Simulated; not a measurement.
# TiH2: properties at the relaxed cell, part 4 of 4

Aim: for TiH2, see whether it has a gap, which orbitals make up the states near it and how charge is shared and relax it again with other functionals.

DFT PBE, scalar-relativistic, plane waves, PAW. The steps go on from the part before. Steps at another level of theory say so in their titles or inputs.

### 5 Relaxing with PBE+D3(BJ)

input.yaml

```yaml
crystal:
  lattice:
    - [-1.6008293311, 1.6008293311, 2.1041402347]
    - [1.6008293311, -1.6008293311, 2.1041402347]
    - [1.6008293311, 1.6008293311, -2.1041402347]
  atoms:
    - { symbol: Ti, position: [0.0, 0.0, 0.0] }
    - { symbol: H, position: [0.75, 0.25, 0.5] }
    - { symbol: H, position: [0.25, 0.75, 0.5] }
basis:
  ecutwfc: 420
kpoints:
  mp_grid: { grid: [18, 18, 18] }
hamiltonian:
  xc: pbe
  dispersion: d3bj
scf:
  occupations: { method: gaussian, width: 0.1 }
output:
  forces: true
  stress: true
  eigenvalues: true
relax:
  adjacent_minimum: "off"
  f_tol: 0.005
  max_steps: 50
  cell: { stress_tol: 0.05 }
```

Run with:

```sh
$ dft run input.yaml --threads 1 --pin off --max-ram 2560MiB --backend cpu --events-out ev --progress --plain --runs-dir out
```

Output:

```text
Warning: RAYON_NUM_THREADS=1 ignored (pool sized by the plan → 1); use --threads N
Engine: dft, x86_64-unknown-linux-gnu
Pseudopotentials: kind: paw
Pseudopotential: Ti, paw, valence charge 12, recommended cutoff 420 eV (normal), Ti.paw
Pseudopotential: H, paw, valence charge 1, recommended cutoff 420 eV (normal), H.paw
Functional definition: PBE
  parameter kappa = 0.804
  parameter beta = 0.06672455060314922
  exchange = pbe_x(kappa = kappa, mu = beta*pi^2/3)
  correlation = pbe_c(beta = beta)
Crystal: 3 atoms, lattice volume = 21.569 Å³
Basis set: ecut = 420 eV, 411 PW (Γ), exchange–correlation on 48×48×48 points (8 copies of the dense FFT grid, shifted against one another)
Bands: 11, of which v1, the nominal top of the filled ones, is band 7 counted from 1 (6 counted from 0)
Symmetry: 16 space group operations
Space group: I4/mmm (ITA 139), of the structure as read, at distance tolerance 2.8e-5 Å
k-points: 480 of 5832
Non-local potential: Ti, projectors of the file, l = 0: 3, l = 1: 2, l = 2: 3, l = 3: 1
Non-local potential: H, projectors of the file, l = 0: 2, l = 1: 1
PAW form: soft (Blöchl's): semilocal exchange-correlation on the pseudo side does not see the compensation charge
PAW one-centre angular grid: Ti, 590 points (default); XC on 64 Gauss nodes
PAW one-centre angular grid: H, 110 points (default); XC on 64 Gauss nodes
Initial density: superposition of atomic densities (neutral atoms: chi_scale 0, normalization atom), corrected by the library's trained network
Initial wavefunctions: pseudopotential atomic-orbital guess
Functional: x = pbe(κ = 0.804, μ = 0.2195149727645171), c = pbe(β = 0.06672455060314922)
SCF iter   1: F=—  HF=-2533.729041 eV  |F-HF|=—  |Δ(HF+E_count)|=         —  Δρ=5.73e-3  dr2=2.96e-3  ethr=1.77e-3  ⟨swp⟩=4.2  Hψ=27286  notcnv=0
preconditioner: auto → none  [metal: Δε(μ)=0.002 eV  Ē_g=6.969 eV  σ=0.100 eV  W_gap=0.01  n_scr=8 (ndim 8)  ℏωp=19.6 eV  f_vac=0.000  D(μ)=1.12/eV (n_scr^D=14)  sad-step TF]
SCF iter   2: F=—  HF=-2533.728956 eV  |F-HF|=—  |Δ(HF+E_count)|=   8.47e-5  Δρ=3.37e-3  dr2=1.09e-3  ethr=2.11e-5  ⟨swp⟩=1.0  Hψ=9120  notcnv=0
SCF iter   3: F=—  HF=-2533.729101 eV  |F-HF|=—  |Δ(HF+E_count)|=   1.45e-4  Δρ=4.30e-4  dr2=3.66e-5  ethr=7.79e-6  ⟨swp⟩=2.5  Hψ=6666  notcnv=0
SCF iter   4: F=—  HF=-2533.729093 eV  |F-HF|=—  |Δ(HF+E_count)|=   7.91e-6  Δρ=3.33e-4  dr2=2.23e-5  ethr=2.61e-7  ⟨swp⟩=2.0  Hψ=8750  notcnv=0
SCF iter   5: F=—  HF=-2533.729087 eV  |F-HF|=—  |Δ(HF+E_count)|=   6.33e-6  Δρ=8.85e-5  dr2=1.45e-6  ethr=1.59e-7  ⟨swp⟩=2.9  Hψ=7777  notcnv=0
SCF iter   6: F=-2533.729086 eV  HF=-2533.729086 eV  |F-HF|=2.70e-8  |Δ(HF+E_count)|=   3.74e-7  Δρ=1.41e-5  dr2=3.35e-8  ethr=7.14e-10  ⟨swp⟩=3.1  Hψ=20037  notcnv=0
SCF 1 converged in 6 iterations: F = -2533.729086 eV  dr2 = 3.35e-8
relax step   1: F+E_penalty+E_count = -2533.72908613 eV  Δ(F+E_penalty+E_count) = +0.000e0 eV  max|allowed force component| = 2.530e-19 eV/Å  Δτ_max = 0.0000 Å  P = -6.409 GPa  Ω = 21.569 Å³  (6 SCF iters, dr2 threshold 1.00e-7 eV, accepted)
Crystal: 3 atoms, lattice volume = 20.237 Å³
Basis set: ecut = 420 eV, 379 PW (Γ), exchange–correlation on 48×48×48 points (8 copies of the dense FFT grid, shifted against one another)
Initial density: handed on by an earlier stage of this run
Initial wavefunctions: those handed on with the density
iter 1 solved again at ethr=1.05e-4 eV; its pass at ethr=3.10e-3 eV (dr2=1.47e-2 eV) is discarded
SCF iter   1: F=—  HF=-2533.752627 eV  |F-HF|=—  |Δ(HF+E_count)|=         —  Δρ=9.06e-3  dr2=1.48e-2  ethr=1.05e-4  ⟨swp⟩=1.0  Hψ=33572  notcnv=0
preconditioner: auto → none  [metal: Δε(μ)=0.008 eV  Ē_g=7.438 eV  σ=0.100 eV  W_gap=0.05  n_scr=8 (ndim 8)  ℏωp=20.2 eV  f_vac=0.000  D(μ)=0.99/eV (n_scr^D=12)]
SCF iter   2: F=—  HF=-2533.748340 eV  |F-HF|=—  |Δ(HF+E_count)|=   4.29e-3  Δρ=3.49e-3  dr2=1.86e-3  ethr=1.05e-4  ⟨swp⟩=2.9  Hψ=10335  notcnv=0
SCF iter   3: F=—  HF=-2533.747787 eV  |F-HF|=—  |Δ(HF+E_count)|=   5.53e-4  Δρ=1.17e-3  dr2=1.81e-4  ethr=1.33e-5  ⟨swp⟩=2.5  Hψ=9858  notcnv=0
SCF iter   4: F=—  HF=-2533.747761 eV  |F-HF|=—  |Δ(HF+E_count)|=   2.57e-5  Δρ=1.91e-4  dr2=4.06e-6  ethr=1.30e-6  ⟨swp⟩=2.1  Hψ=6287  notcnv=0
SCF iter   5: F=-2533.747764 eV  HF=-2533.747764 eV  |F-HF|=7.43e-9  |Δ(HF+E_count)|=   2.87e-6  Δρ=1.81e-5  dr2=4.19e-8  ethr=2.14e-9  ⟨swp⟩=5.4  Hψ=23319  notcnv=0
SCF 2 converged in 5 iterations: F = -2533.747764 eV  dr2 = 4.19e-8
relax step   2: F+E_penalty+E_count = -2533.74776405 eV  Δ(F+E_penalty+E_count) = -1.868e-2 eV  max|allowed force component| = 6.505e-19 eV/Å  Δτ_max = 0.0000 Å  P = +2.860 GPa  Ω = 20.237 Å³  energy of the carried Pulay correction = +1.770e-3 eV  (5 SCF iters, dr2 threshold 3.00e-7 eV, accepted)
Crystal: 3 atoms, lattice volume = 20.622 Å³
Basis set: ecut = 420 eV, 395 PW (Γ), exchange–correlation on 48×48×48 points (8 copies of the dense FFT grid, shifted against one another)
iter 1 solved again at ethr=1.01e-5 eV; its pass at ethr=3.10e-3 eV (dr2=1.41e-3 eV) is discarded
SCF iter   1: F=—  HF=-2533.750966 eV  |F-HF|=—  |Δ(HF+E_count)|=         —  Δρ=2.81e-3  dr2=1.46e-3  ethr=1.01e-5  ⟨swp⟩=1.0  Hψ=32859  notcnv=0
preconditioner: auto → none  [metal: Δε(μ)=0.003 eV  Ē_g=7.215 eV  σ=0.100 eV  W_gap=0.02  n_scr=8 (ndim 8)  ℏωp=20.0 eV  f_vac=0.000  D(μ)=1.00/eV (n_scr^D=12)]
SCF iter   2: F=—  HF=-2533.750547 eV  |F-HF|=—  |Δ(HF+E_count)|=   4.18e-4  Δρ=1.09e-3  dr2=1.90e-4  ethr=1.01e-5  ⟨swp⟩=2.8  Hψ=8265  notcnv=0
SCF iter   3: F=—  HF=-2533.750488 eV  |F-HF|=—  |Δ(HF+E_count)|=   5.93e-5  Δρ=3.61e-4  dr2=1.80e-5  ethr=1.35e-6  ⟨swp⟩=2.5  Hψ=8267  notcnv=0
SCF iter   4: F=—  HF=-2533.750485 eV  |F-HF|=—  |Δ(HF+E_count)|=   2.98e-6  Δρ=5.65e-5  dr2=3.78e-7  ethr=1.29e-7  ⟨swp⟩=2.1  Hψ=6258  notcnv=0
SCF iter   5: F=-2533.750485 eV  HF=-2533.750485 eV  |F-HF|=3.64e-10  |Δ(HF+E_count)|=   2.57e-7  Δρ=5.52e-6  dr2=4.77e-9  ethr=2.14e-9  ⟨swp⟩=5.0  Hψ=22912  notcnv=0
SCF 3 converged in 5 iterations: F = -2533.750485 eV  dr2 = 4.77e-9
relax step   3: F+E_penalty+E_count = -2533.75048508 eV  Δ(F+E_penalty+E_count) = -2.721e-3 eV  max|allowed force component| = 1.446e-19 eV/Å  Δτ_max = 0.0000 Å  P = -0.175 GPa  Ω = 20.622 Å³  energy of the carried Pulay correction = +1.249e-3 eV  (5 SCF iters, dr2 threshold 3.00e-7 eV, accepted)
Crystal: 3 atoms, lattice volume = 20.598 Å³
iter 1 solved again at ethr=3.88e-8 eV; its pass at ethr=3.10e-3 eV (dr2=5.43e-6 eV) is discarded
SCF iter   1: F=—  HF=-2533.750550 eV  |F-HF|=—  |Δ(HF+E_count)|=         —  Δρ=2.09e-4  dr2=5.39e-6  ethr=3.88e-8  ⟨swp⟩=2.0  Hψ=32360  notcnv=0
preconditioner: auto → none  [metal: Δε(μ)=0.007 eV  Ē_g=7.250 eV  σ=0.100 eV  W_gap=0.04  n_scr=8 (ndim 8)  ℏωp=20.0 eV  f_vac=0.000  D(μ)=0.98/eV (n_scr^D=12)]
SCF iter   2: F=—  HF=-2533.750549 eV  |F-HF|=—  |Δ(HF+E_count)|=   1.19e-6  Δρ=9.80e-5  dr2=8.73e-7  ethr=3.85e-8  ⟨swp⟩=3.0  Hψ=8874  notcnv=0
SCF iter   3: F=-2533.750549 eV  HF=-2533.750549 eV  |F-HF|=4.49e-9  |Δ(HF+E_count)|=   1.21e-7  Δρ=4.68e-5  dr2=1.37e-7  ethr=1.33e-9  ⟨swp⟩=5.7  Hψ=23375  notcnv=0
SCF 4 converged in 3 iterations: F = -2533.750549 eV  dr2 = 1.37e-7
relax step   4: F+E_penalty+E_count = -2533.75054877 eV  Δ(F+E_penalty+E_count) = -6.369e-5 eV  max|allowed force component| = 6.505e-19 eV/Å  Δτ_max = 0.0000 Å  P = -0.010 GPa  Ω = 20.598 Å³  energy of the carried Pulay correction = +1.283e-3 eV  (3 SCF iters, dr2 threshold 1.86e-7 eV, accepted)
Initial wavefunctions: pseudopotential atomic-orbital guess (no wavefunctions were taken with the density)
iter 1 solved again at ethr=5.11e-9 eV; its pass at ethr=3.10e-3 eV (dr2=7.16e-7 eV) is discarded
SCF iter   1: F=—  HF=-2533.749345 eV  |F-HF|=—  |Δ(HF+E_count)|=         —  Δρ=1.66e-4  dr2=6.10e-7  ethr=5.11e-9  ⟨swp⟩=2.8  Hψ=41156  notcnv=0
preconditioner: auto → none  [metal: Δε(μ)=0.007 eV  Ē_g=7.249 eV  σ=0.100 eV  W_gap=0.04  n_scr=8 (ndim 8)  ℏωp=20.0 eV  f_vac=0.000  D(μ)=0.98/eV (n_scr^D=12)]
SCF iter   2: F=—  HF=-2533.749347 eV  |F-HF|=—  |Δ(HF+E_count)|=   1.92e-6  Δρ=8.48e-5  dr2=1.74e-7  ethr=4.35e-9  ⟨swp⟩=2.3  Hψ=7245  notcnv=0
SCF iter   3: F=—  HF=-2533.749347 eV  |F-HF|=—  |Δ(HF+E_count)|=   7.24e-7  Δρ=1.84e-5  dr2=6.08e-8  ethr=1.24e-9  ⟨swp⟩=2.0  Hψ=6747  notcnv=0
SCF iter   4: F=—  HF=-2533.749347 eV  |F-HF|=—  |Δ(HF+E_count)|=   1.64e-8  Δρ=2.68e-6  dr2=3.23e-10  ethr=4.34e-10  ⟨swp⟩=2.6  Hψ=8384  notcnv=0
SCF iter   5: F=-2533.749347 eV  HF=-2533.749347 eV  |F-HF|=9.09e-13  |Δ(HF+E_count)|=  6.48e-10  Δρ=1.84e-7  dr2=4.15e-12  ethr=1.00e-12  ⟨swp⟩=5.6  Hψ=20180  notcnv=0
SCF 5 converged in 5 iterations: F = -2533.749347 eV  dr2 = 4.15e-12
relax step   5: F+E_penalty+E_count = -2533.74934735 eV  Δ(F+E_penalty+E_count) = +1.201e-3 eV  max|allowed force component| = 4.337e-19 eV/Å  Δτ_max = 0.0000 Å  P = -0.031 GPa  Ω = 20.598 Å³  stress off target by 7.91e-2 GPa  SCF on the basis re-selected at this cell (its energy is not comparable with the rows above)  (5 SCF iters)
basis re-selected at this cell: Δ(F+E_penalty+E_count) = +1.201e-3 eV, ΔP = -0.022 GPa vs the last step (what re-selecting the basis moved, of the pressure what is left beyond the Pulay correction that the steps carried, after the strain that the cell walked since its last selection, with what the two solves' SCF thresholds leave and, on support functions, any second-order correction that the steps lacked; it is no measure of the basis error at this ecutwfc). This SCF's stress stands 7.91e-2 GPa from its target on what of the cell is left free (relax.cell.stress_tol is 5.00e-2 GPa) and its largest allowed force component is 4.34e-19 eV/Å (relax.f_tol is 5.00e-3 eV/Å): not within both, so this SCF does not close the relaxation
Crystal: 3 atoms, lattice volume = 20.592 Å³
iter 1 solved again at ethr=4.34e-9 eV; its pass at ethr=3.10e-3 eV (dr2=6.08e-7 eV) is discarded
SCF iter   1: F=—  HF=-2533.749360 eV  |F-HF|=—  |Δ(HF+E_count)|=         —  Δρ=9.40e-5  dr2=5.08e-7  ethr=4.34e-9  ⟨swp⟩=2.2  Hψ=32496  notcnv=0
preconditioner: auto → none  [metal: Δε(μ)=0.003 eV  Ē_g=7.251 eV  σ=0.100 eV  W_gap=0.02  n_scr=8 (ndim 8)  ℏωp=20.0 eV  f_vac=0.000  D(μ)=0.97/eV (n_scr^D=12)]
SCF iter   2: F=—  HF=-2533.749360 eV  |F-HF|=—  |Δ(HF+E_count)|=   1.54e-7  Δρ=4.80e-5  dr2=1.20e-7  ethr=3.63e-9  ⟨swp⟩=2.7  Hψ=7437  notcnv=0
SCF iter   3: F=—  HF=-2533.749360 eV  |F-HF|=—  |Δ(HF+E_count)|=   3.77e-8  Δρ=1.94e-5  dr2=4.83e-8  ethr=8.59e-10  ⟨swp⟩=2.3  Hψ=8082  notcnv=0
SCF iter   4: F=-2533.749360 eV  HF=-2533.749360 eV  |F-HF|=4.55e-12  |Δ(HF+E_count)|=   1.08e-8  Δρ=1.08e-6  dr2=8.03e-11  ethr=1.12e-10  ⟨swp⟩=2.5  Hψ=17602  notcnv=0
SCF 6 converged in 4 iterations: F = -2533.749360 eV  dr2 = 8.03e-11
relax step   6: F+E_penalty+E_count = -2533.74935986 eV  Δ(F+E_penalty+E_count) = -1.251e-5 eV  max|allowed force component| = 3.614e-19 eV/Å  Δτ_max = 0.0000 Å  P = -0.000 GPa  Ω = 20.592 Å³  energy of the carried Pulay correction = +8.328e-6 eV  (4 SCF iters, dr2 threshold 1.56e-8 eV, accepted)
iter 1 solved again at ethr=5.55e-10 eV; its pass at ethr=3.10e-3 eV (dr2=7.78e-8 eV) is discarded
SCF iter   1: F=—  HF=-2533.749354 eV  |F-HF|=—  |Δ(HF+E_count)|=         —  Δρ=3.52e-6  dr2=2.82e-10  ethr=5.55e-10  ⟨swp⟩=3.0  Hψ=42358  notcnv=0
SCF iter   2: F=—  HF=-2533.749354 eV  |F-HF|=—  |Δ(HF+E_count)|=   1.20e-7  Δρ=1.86e-6  dr2=1.14e-10  ethr=2.01e-12  ⟨swp⟩=2.0  Hψ=8753  notcnv=0
SCF iter   3: F=—  HF=-2533.749354 eV  |F-HF|=—  |Δ(HF+E_count)|=  4.11e-10  Δρ=6.52e-7  dr2=4.96e-11  ethr=1.00e-12  ⟨swp⟩=2.9  Hψ=8493  notcnv=0
SCF iter   4: F=-2533.749354 eV  HF=-2533.749354 eV  |F-HF|=9.09e-13  |Δ(HF+E_count)|=  1.36e-11  Δρ=1.13e-7  dr2=1.60e-12  ethr=1.00e-12  ⟨swp⟩=5.2  Hψ=18695  notcnv=0
SCF 7 converged in 4 iterations: F = -2533.749354 eV  dr2 = 1.60e-12
relax step   7: F+E_penalty+E_count = -2533.74935380 eV  Δ(F+E_penalty+E_count) = +6.053e-6 eV  max|allowed force component| = 1.397e-31 eV/Å  Δτ_max = 0.0000 Å  P = -0.000 GPa  Ω = 20.592 Å³  stress off target by 4.83e-3 GPa  SCF on the basis re-selected at this cell (its energy is not comparable with the rows above)  (4 SCF iters)
basis re-selected at this cell: Δ(F+E_penalty+E_count) = +6.053e-6 eV, ΔP = -0.000 GPa vs the last step (what re-selecting the basis moved, of the pressure what is left beyond the Pulay correction that the steps carried, after the strain that the cell walked since its last selection, with what the two solves' SCF thresholds leave and, on support functions, any second-order correction that the steps lacked; it is no measure of the basis error at this ecutwfc). This SCF's stress stands 4.83e-3 GPa from its target on what of the cell is left free (relax.cell.stress_tol is 5.00e-2 GPa) and its largest allowed force component is 1.40e-31 eV/Å (relax.f_tol is 5.00e-3 eV/Å): within both
SCF converged after 4 iterations
Free energy (F): -2533.749354 eV
Harris-Foulkes:  -2533.749354 eV  (|F-HF|=9.09e-13)
Internal energy: -2533.744484 eV  (E = F + TS)
E sigma→0 (E₀):  -2533.746919 eV
Entropy (-TS):   -0.004870 eV (-1.623 meV/atom)
Fermi energy:    12.727500 eV
--- Per-component energies (eV) ---
  E_band       = -163.762793
  E_kinetic    = 304.451557
  E_local      = -853.652079  (includes V_loc(G=0)·N_el)
  E_nonlocal   = 10.412331
  E_hartree    = 347.943667
  E_xc         = -117.896254
  E_vxc        = -148.572514  (∫ρ·V_xc dr)
  E_paw        = -1048.764454  (= ΣΔE_a)
  E_vpaw       = -172.287192  (= ΣTr[D̂ρ^β])
  E_aug_tail   = -0.002255  (compensation charges beyond the density's cutoff)
  E_ewald      = -1175.364179
  E_disp       = -0.872819  (pairwise vdW)
  E_smearing   = -0.004870  (= −TS)
  E_closure    = 0.000000  (closes the sum)
  Σ components = -2533.749354   (vs F -2533.749354, Δ=0.00e0)
--- Forces (eV/Å), atoms counted from 1 ---
  atom   1  Ti    -0.00000000     0.00000000     0.00000000
  atom   2  H      0.00000000     0.00000000     0.00000000
  atom   3  H      0.00000000     0.00000000     0.00000000
  max |Σ_I F_I| component: 2.10e-31 eV/Å
--- Stress (GPa, compression-positive) ---
        0.002014       0.000000       0.000000
        0.000000       0.002014       0.000000
        0.000000       0.000000      -0.004835
  P = ⅓ Tr σ = -0.0003 GPa (-0.003 kbar)
--- Band table (eV; the first three rows and the last of 480) ---
  k-point 0: bands = ["-44.4272", "-20.4873", "-20.4873", "-20.4612", "1.9093", "12.3275", "12.3275", "12.7659", "13.3546", "13.9685", "14.5883"]
  k-point 1: bands = ["-44.4246", "-20.5024", "-20.4905", "-20.4663", "2.0111", "11.5617", "12.3898", "12.8073", "13.9130", "14.1917", "14.5675"]
  k-point 2: bands = ["-44.4168", "-20.5452", "-20.4995", "-20.4811", "2.3123", "10.5344", "12.5752", "12.9314", "13.6931", "14.5607", "15.4233"]
  k-point 479: bands = ["-44.3183", "-20.9154", "-20.6830", "-20.6830", "6.0420", "8.2776", "9.6201", "15.2576", "15.3258", "15.3258", "19.9141"]
--- Relaxed structure (5 steps of the walk, 5 accepted, 2 SCFs on fresh bases) ---
  F+E_penalty+E_count = -2533.74935380 eV   max|allowed force component| = 1.397e-31 eV/Å   (the final SCF, on the basis selected at the relaxed cell)
  cell:  # Å, volume = 20.5917 Å³
    - [-1.5821053695715115, 1.5821053695715115, 2.056651465929573]
    - [1.5821053695715115, -1.5821053695715115, 2.056651465929573]
    - [1.5821053695715115, 1.5821053695715115, -2.056651465929573]
  atoms:
    - { symbol: Ti, position: [-2.5064221231189452e-36, -1.6135092417578203e-35, -1.864151454069715e-35] }
    - { symbol: H, position: [0.75, 0.25, 0.5] }
    - { symbol: H, position: [0.25, 0.75, 0.5] }
```

Wall time 27 s (1 thread of Intel Xeon 6975P-C (Granite Rapids), shared host); peak memory 0.45 GiB.

Relaxation path:

| step | energy from step 1 (eV/cell) | largest force component (eV/Å) | pressure (GPa) | volume (Å³) |
| --- | --- | --- | --- | --- |
| 1 | 0.0000 | 0.0000 | -6.41 | 21.57 |
| 2 | -0.0187 | 0.0000 | 2.86 | 20.24 |
| 3 | -0.0214 | 0.0000 | -0.17 | 20.62 |
| 4 | -0.0215 | 0.0000 | -0.01 | 20.60 |
| 5 | -0.0203 | 0.0000 | -0.03 | 20.60 |
| 6 | -0.0203 | 0.0000 | 0.00 | 20.59 |
| 7 | -0.0203 | 0.0000 | 0.00 | 20.59 |

Step 1 is the start. Steps 5, 7 each repeat the geometry before them on a plane-wave basis chosen anew, so the energy can jump there without any move.

Lengths and angles in the start's conventional setting:

|  | before | after | change |
| --- | --- | --- | --- |
| a (Å) | 3.202 | 3.164 | -1.2 % |
| b (Å) | 3.202 | 3.164 | -1.2 % |
| c (Å) | 4.208 | 4.113 | -2.3 % |
| volume (Å³/atom) | 7.19 | 6.86 | -4.5 % |
| shortest distance (Å) | 1.916 | 1.887 | -1.5 % |
| space group (0.01 Å) | I4/mmm | I4/mmm | same |

The run keeps the 16 symmetry operations of the start, so it could not have lowered the symmetry.

### 6 One structure, several functionals

Lengths are those of the vectors of the cell that was run.

| functional | a (Å) | b (Å) | c (Å) | volume (Å³/atom) | against the listed cell | gap on the mesh (eV) |
| --- | --- | --- | --- | --- | --- | --- |
| PBE | 3.091 | 3.091 | 3.091 | 7.19 | -0.8 % | 0.00 |
| PBEsol | 3.054 | 3.054 | 3.054 | 6.96 | -4.0 % | 0.00 |
| LDA | 3.030 | 3.030 | 3.030 | 6.80 | -6.3 % | 0.00 |
| PBE+D3(BJ) | 3.039 | 3.039 | 3.039 | 6.86 | -5.3 % | 0.00 |

### 7 Summary of results

The summary covers parts 1 to 4.

| quantity | value |
| --- | --- |
| gap | none (metal) |
| states at the Fermi level | 1.00 per eV per cell |
| Bader charges | Ti +1.39, H -0.70 e |

Bands cross the Fermi level: a metal at this level of theory. Of the projected weight within 0.25 eV of the Fermi level, the largest part is Ti 3d (100 %). Charge transfer between the atoms is strong (Bader charges up to 1.4 e). The volumes rise in the order LDA, PBE+D3(BJ), PBEsol, PBE, over 5.8 %. PBE comes nearest to the reported cell (-0.8 %), which holds thermal expansion that these runs lack.
